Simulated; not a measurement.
InPt: the effect of functional

The system is InPt.

```
CELL_PARAMETERS angstrom
1.61348 0.93154 4.41353
-1.61348 0.93154 4.41353
0.00000 -1.86309 4.41353
ATOMIC_POSITIONS crystal
Pt 0.00000 0.00000 0.00000
In 0.50000 0.50000 0.50000
```

The cell comes from a database or a generator and needn't be the stable form of this composition.

The cell isn't the ideal one: volume scaled by 1.06.

Alike in all runs:

| Property | Result |
| --- | --- |
| Program | unnamed code |
| Task | single point |
| Potentials or basis | built-in PAW |
| k mesh | 10 × 10 × 10 |
| Occupations | fermi-dirac, width 0.05 eV |
| Spin | no spin polarisation |

| functional | cutoff | pressure (GPa) |
| --- | --- | --- |
| LDA | 420 eV (not typed: the program's choice for these potentials) | ? |
| PBEsol | 420 eV (not typed: the program's choice for these potentials) | -12.5 |
| r2SCAN | 500 eV (not typed: the program's choice for these potentials) | -10.5 |

Question: What does the run with functional LDA give?

Answer: Pressure -15.7 GPa.

Caveats: the PAW data sets come from PBE, with cores solved anew for the run's functional, which leaves a small shift of forces and pressure.

Wall time of the runs with 2 atoms in the input: LDA single point, 1.6 s; PBEsol single point, 1.6 s; r2SCAN single point, 4.7 s. They ran on 2 threads of Intel Xeon Platinum 8488C (Sapphire Rapids). Each time covers all that its run computed. The hosts were shared with other jobs. The program was a development build.
